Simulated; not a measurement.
**CH₅Cl₃InN: single points with varied inputs**

Aim: run CH₅Cl₃InN under a spread of inputs, and see what each costs and gives.

Program: an electronic-structure code, Gaussian basis. Level of theory: the settings change from run to run. These are calculated values, not measurements.

## (1) The geometry

An earlier PBE0-D4 in a triple-zeta def2 set relaxation fixed the geometry. In takes a core potential in def2 sets; no spin-orbit term is included.

SMILES `C[NH2+][In-]([Cl])([Cl])[Cl]`, 11 atoms, charge 0, spin multiplicity 1.

Atoms are counted from 1 here; the program's logs count them from 0.

Bond lengths: C1–N2 1.473 Å, C1–H7 1.091 Å, C1–H8 1.089 Å, C1–H9 1.089 Å, N2–In3 2.274 Å, N2–H10 1.016 Å, N2–H11 1.016 Å, In3–Cl4 2.330 Å, In3–Cl5 2.329 Å, In3–Cl6 2.330 Å. Angles: N2–C1–H7 111.8°, N2–C1–H8 108.8°, N2–C1–H9 108.8°, H7–C1–H8 109.5°, H7–C1–H9 109.5°, H8–C1–H9 108.5°, C1–N2–In3 113.6°, C1–N2–H10 110.7°, C1–N2–H11 110.7°, In3–N2–H10 107.5°, In3–N2–H11 107.4°, H10–N2–H11 106.5°, N2–In3–Cl4 98.5°, N2–In3–Cl5 98.6°, N2–In3–Cl6 98.5°, Cl4–In3–Cl5 118.1°, Cl4–In3–Cl6 117.4°, Cl5–In3–Cl6 118.1°.

## (2) LC-wPBE/def2-SVP

This run has charge -1, multiplicity 2.

Input file in.yaml:

```yaml
crystal:
  periodic: [false, false, false]
  atoms:
    - {symbol: C, position_ang: [0.175534, -1.102327, 0.979719]}
    - {symbol: N, position_ang: [0.702966, -0.333398, -0.160166]}
    - {symbol: In, position_ang: [-0.681537, 1.332779, -0.852629]}
    - {symbol: Cl, position_ang: [-2.540969, 0.034724, -1.389806]}
    - {symbol: Cl, position_ang: [0.617411, 2.160736, -2.598830]}
    - {symbol: Cl, position_ang: [-0.763772, 2.557127, 1.128587]}
    - {symbol: H, position_ang: [0.861752, -1.893090, 1.288164]}
    - {symbol: H, position_ang: [-0.779916, -1.541305, 0.694394]}
    - {symbol: H, position_ang: [0.007044, -0.421832, 1.813712]}
    - {symbol: H, position_ang: [0.871106, -0.940597, -0.956674]}
    - {symbol: H, position_ang: [1.595781, 0.090184, 0.074029]}
basis:
  gaussian: {orbitals: def2-SVP}
total_charge: -1
magnetization: {spin_polarized: true, initial_magnetization: 1}
hamiltonian: {xc: {name: LC-wPBE}}
output: {forces: true}
```

The run is started by

```sh
$ dft run in.yaml --threads 4 --pin off --events-out ev --progress --plain --max-ram 11315MiB
```

Log, shortened:

```text
Functional definition: LC-wPBE
  name "LC-wPBE"
  cite "Vydrov & Scuseria, J. Chem. Phys. 125, 234109 (2006) doi:10.1063/1.2409292"
  cite "Heyd & Scuseria, J. Chem. Phys. 120, 7274 (2004) doi:10.1063/1.1668634"
  cite "Ernzerhof & Perdew, J. Chem. Phys. 109, 3313 (1998) doi:10.1063/1.476928"
  cite "Perdew, Burke & Ernzerhof, Phys. Rev. Lett. 77, 3865 (1996) doi:10.1103/PhysRevLett.77.3865"
  parent pbe
[...]
1521 factors; their error is unknown
466 factors; integrals over basis functions are off by at most 1.5e-5 eV
[...]
mean field -45330.29810602 eV, -1665.8577294166 hartree, gradient 3.2e-5 eV, S^2 0.753744; 2 other end points of the search recorded, 0 dependent functions left out
[...]
reference -45330.29810603 eV, -1665.8577294170 hartree; 46, 45 occupied and 87, 88 virtual orbitals, 1521 factors
Total energy: -45330.29810603 eV, -1665.8577294170 hartree
Atom 0 at     0.175534    -1.102327     0.979719 Å, force     0.365411     0.282947    -0.540381 eV/Å
Atom 1 at     0.702966    -0.333398    -0.160166 Å, force     0.364751    -1.074942     0.818472 eV/Å
Atom 2 at    -0.681537     1.332779    -0.852629 Å, force    -0.753384     0.959457    -0.429367 eV/Å
Atom 3 at    -2.540969     0.034724    -1.389806 Å, force    -2.073845    -2.070022    -0.504524 eV/Å
Atom 4 at     0.617411     2.160736    -2.598830 Å, force     1.991966     0.690064    -2.097230 eV/Å
Atom 5 at    -0.763772     2.557127     1.128587 Å, force     0.206585     1.166639     2.727017 eV/Å
Atom 6 at     0.861752    -1.893090     1.288164 Å, force     0.177884    -0.296373     0.171401 eV/Å
Atom 7 at    -0.779916    -1.541305     0.694394 Å, force    -0.301399    -0.029423    -0.111631 eV/Å
Atom 8 at     0.007044    -0.421832     1.813712 Å, force    -0.102014     0.253651     0.171252 eV/Å
Atom 9 at     0.871106    -0.940597    -0.956674 Å, force    -0.024135    -0.063666    -0.225161 eV/Å
Atom 10 at     1.595781     0.090184     0.074029 Å, force     0.148181     0.181667     0.020153 eV/Å
Dipole moment:     0.954057    -1.264645     0.593580 e Å
```

Wall time 6 s (4 threads of Arm Neoverse V1, shared host); peak memory 0.4 GiB.

Largest force 2.974 eV/Å, ⟨S²⟩ 0.754.

## (3) PBE0/ANO-RCC-VTZP

Options: atoms shaken by 0.15 Å, finite nuclei, D4 dispersion.

Input file in.yaml:

```yaml
crystal:
  periodic: [false, false, false]
  atoms:
    - {symbol: C, position_ang: [0.350661, -1.049631, 1.087510]}
    - {symbol: N, position_ang: [0.495947, -0.425073, -0.185718]}
    - {symbol: In, position_ang: [-0.607184, 1.564072, -1.118151]}
    - {symbol: Cl, position_ang: [-2.103887, 0.009151, -1.259005]}
    - {symbol: Cl, position_ang: [0.568880, 2.022187, -2.482182]}
    - {symbol: Cl, position_ang: [-0.592853, 2.618566, 1.289470]}
    - {symbol: H, position_ang: [1.072182, -1.776101, 1.298812]}
    - {symbol: H, position_ang: [-0.905323, -1.633054, 0.950088]}
    - {symbol: H, position_ang: [-0.106374, -0.352832, 1.629714]}
    - {symbol: H, position_ang: [0.646039, -0.913052, -0.957699]}
    - {symbol: H, position_ang: [1.588874, 0.130053, 0.342065]}
basis:
  gaussian: {orbitals: ANO-RCC-VTZP, nuclear_model: gaussian}
hamiltonian: {xc: {name: PBE0}, dispersion: d4}
```

Same command.

Log:

```text
Functional definition: PBE0
  name "PBE0"
  cite "Adamo & Barone, J. Chem. Phys. 110, 6158 (1999) doi:10.1063/1.478522"
  cite "Perdew, Burke & Ernzerhof, Phys. Rev. Lett. 77, 3865 (1996) doi:10.1103/PhysRevLett.77.3865"
  parent pbe
  parameter a = 0.25
  parameter kappa = 0.804
  parameter beta = 0.06672455060314922
  exchange = (1 - a)*pbe_x(kappa = kappa, mu = beta*pi^2/3) + a*exact_x
  correlation = pbe_c(beta = beta)
2616 factors; their error is unknown
mean field evaluation 1: about -200284.8922 eV, gradient 6.3e1 eV
mean field evaluation 2: about -200272.3334 eV, gradient 9.6e1 eV
mean field evaluation 4: about -200293.6295 eV, gradient 5.7e0 eV
mean field evaluation 8: about -200293.6916 eV, gradient 3.3e-1 eV
mean field evaluation 16: about -200293.9286 eV, gradient 2.4e-4 eV
mean field -200293.92855128 eV, -7360.6661101588 hartree, gradient 7.5e-5 eV, S^2 0.000000; 0 other end points of the search recorded, 0 dependent functions left out
reference -200293.92861150 eV, -7360.6661123717 hartree; 59, 59 occupied and 241, 241 virtual orbitals, 2616 factors
Total energy: -200294.24728659 eV, -7360.6778234652 hartree
Relativity: scalar
```

It took 19 s on 4 threads of Arm Neoverse V1, shared host; peak memory 1.6 GiB.

## (4) BLYP/STO-3G

Set apart from the defaults: D4 dispersion.

Input file in.yaml:

```yaml
crystal:
  periodic: [false, false, false]
  atoms:
    - {symbol: C, position_ang: [0.175534, -1.102327, 0.979719]}
    - {symbol: N, position_ang: [0.702966, -0.333398, -0.160166]}
    - {symbol: In, position_ang: [-0.681537, 1.332779, -0.852629]}
    - {symbol: Cl, position_ang: [-2.540969, 0.034724, -1.389806]}
    - {symbol: Cl, position_ang: [0.617411, 2.160736, -2.598830]}
    - {symbol: Cl, position_ang: [-0.763772, 2.557127, 1.128587]}
    - {symbol: H, position_ang: [0.861752, -1.893090, 1.288164]}
    - {symbol: H, position_ang: [-0.779916, -1.541305, 0.694394]}
    - {symbol: H, position_ang: [0.007044, -0.421832, 1.813712]}
    - {symbol: H, position_ang: [0.871106, -0.940597, -0.956674]}
    - {symbol: H, position_ang: [1.595781, 0.090184, 0.074029]}
basis:
  gaussian: {orbitals: STO-3G}
hamiltonian: {xc: {name: BLYP}, dispersion: d4}
output: {forces: true}
```

The command is unchanged.

Log, shortened:

```text
Functional definition: BLYP
  name "BLYP"
  cite "Becke, Phys. Rev. A 38, 3098 (1988) doi:10.1103/PhysRevA.38.3098"
  cite "Lee, Yang & Parr, Phys. Rev. B 37, 785 (1988) doi:10.1103/PhysRevB.37.785"
[...]
875 factors; integrals over basis functions are off by at most 5.8e-5 eV
[...]
mean field -194425.02901017 eV, -7144.9880301058 hartree, gradient 1.4e-5 eV, S^2 0.000000; 0 other end points of the search recorded, 0 dependent functions left out
[...]
reference -194425.02933500 eV, -7144.9880420429 hartree; 59, 59 occupied and 10, 10 virtual orbitals, 875 factors
Total energy: -194425.72099780 eV, -7145.0134601821 hartree
Atom 0 at     0.175534    -1.102327     0.979719 Å, force    -0.378887    -0.822369     1.088893 eV/Å
Atom 1 at     0.702966    -0.333398    -0.160166 Å, force    -2.037010     2.233954    -0.801545 eV/Å
Atom 2 at    -0.681537     1.332779    -0.852629 Å, force    -0.242376     0.282834    -0.112529 eV/Å
Atom 3 at    -2.540969     0.034724    -1.389806 Å, force     0.695743     0.355128     0.225587 eV/Å
Atom 4 at     0.617411     2.160736    -2.598830 Å, force    -0.382928    -0.355510     0.626514 eV/Å
Atom 5 at    -0.763772     2.557127     1.128587 Å, force     0.090650    -0.503505    -0.631893 eV/Å
Atom 6 at     0.861752    -1.893090     1.288164 Å, force     0.524891    -0.636572     0.267534 eV/Å
Atom 7 at    -0.779916    -1.541305     0.694394 Å, force    -0.761928    -0.371543    -0.256893 eV/Å
Atom 8 at     0.007044    -0.421832     1.813712 Å, force    -0.105460     0.561852     0.676247 eV/Å
Atom 9 at     0.871106    -0.940597    -0.956674 Å, force     0.495744    -1.514176    -1.682925 eV/Å
Atom 10 at     1.595781     0.090184     0.074029 Å, force     2.101560     0.769906     0.601010 eV/Å
Dipole moment:     0.895376    -1.109636     0.479894 e Å
```

Wall time 1.4 s (4 threads of Arm Neoverse V1, shared host).

Largest force 3.128 eV/Å, dipole 7.23 D.

## (5) PBE0-DH/def2-mTZVPP

This run has a grid of angular degree 23, a point charge of 2.00 e beside it.

Changes to in.yaml since step 4:

```diff
@@ -15,4 +15,4 @@
 basis:
-  gaussian: {orbitals: STO-3G}
-hamiltonian: {xc: {name: BLYP}, dispersion: d4}
+  gaussian: {orbitals: def2-mTZVPP, final_grid: {core_spheres: 8, valence_spheres: 7, degree: 23}, point_charges: [{charge: 2.00, position_ang: [5.440, -0.616, 0.893]}]}
+hamiltonian: {xc: {name: PBE0-DH}}
 output: {forces: true}
```

Same command.

Log, shortened:

```text
Functional definition: PBE0-DH
  name "PBE0-DH"
  cite "Brémond & Adamo, J. Chem. Phys. 135, 024106 (2011) doi:10.1063/1.3604569"
  cite "Perdew, Burke & Ernzerhof, Phys. Rev. Lett. 77, 3865 (1996) doi:10.1103/PhysRevLett.77.3865"
[...]
1791 factors; integrals over basis functions are off by at most 1.2e-3 eV
[...]
mean field -45333.12892415 eV, -1665.9617600639 hartree, gradient 9.8e-6 eV, S^2 0.000000; 0 other end points of the search recorded, 0 dependent functions left out
21 core orbitals not correlated: weight in the atoms' cores, before any rotation towards them, 1.000 or more for the frozen orbitals, at most 0.000 for the correlated occupied ones
reference -45333.12895437 eV, -1665.9617611746 hartree; 24, 24 occupied and 140, 140 virtual orbitals, 1791 factors
second order -31.81229587 eV of doubles, -0.00000000 eV of singles
[...]
Atom 1 at     0.702966    -0.333398    -0.160166 Å, force     0.546707    -0.371459     0.064616 eV/Å
Atom 2 at    -0.681537     1.332779    -0.852629 Å, force    -0.897953     0.372025    -0.258706 eV/Å
Atom 3 at    -2.540969     0.034724    -1.389806 Å, force     0.282650     0.020246     0.087667 eV/Å
Atom 4 at     0.617411     2.160736    -2.598830 Å, force     0.287757    -0.102932     0.077525 eV/Å
Atom 5 at    -0.763772     2.557127     1.128587 Å, force     0.238393    -0.109161     0.039686 eV/Å
Atom 6 at     0.861752    -1.893090     1.288164 Å, force    -0.116678    -0.050684    -0.025518 eV/Å
Atom 7 at    -0.779916    -1.541305     0.694394 Å, force     0.112017     0.031040     0.025258 eV/Å
Atom 8 at     0.007044    -0.421832     1.813712 Å, force    -0.047127    -0.031743    -0.086824 eV/Å
Atom 9 at     0.871106    -0.940597    -0.956674 Å, force    -0.194223     0.059977    -0.034594 eV/Å
Atom 10 at     1.595781     0.090184     0.074029 Å, force    -0.356953     0.113510    -0.084412 eV/Å
Dipole moment:     0.210341    -0.849872     0.322123 e Å
```

Wall time 13 s (4 threads of Arm Neoverse V1, shared host); peak memory 0.7 GiB.

Largest force 1.006 eV/Å, dipole 4.48 D.

[end of part 1 of 2]
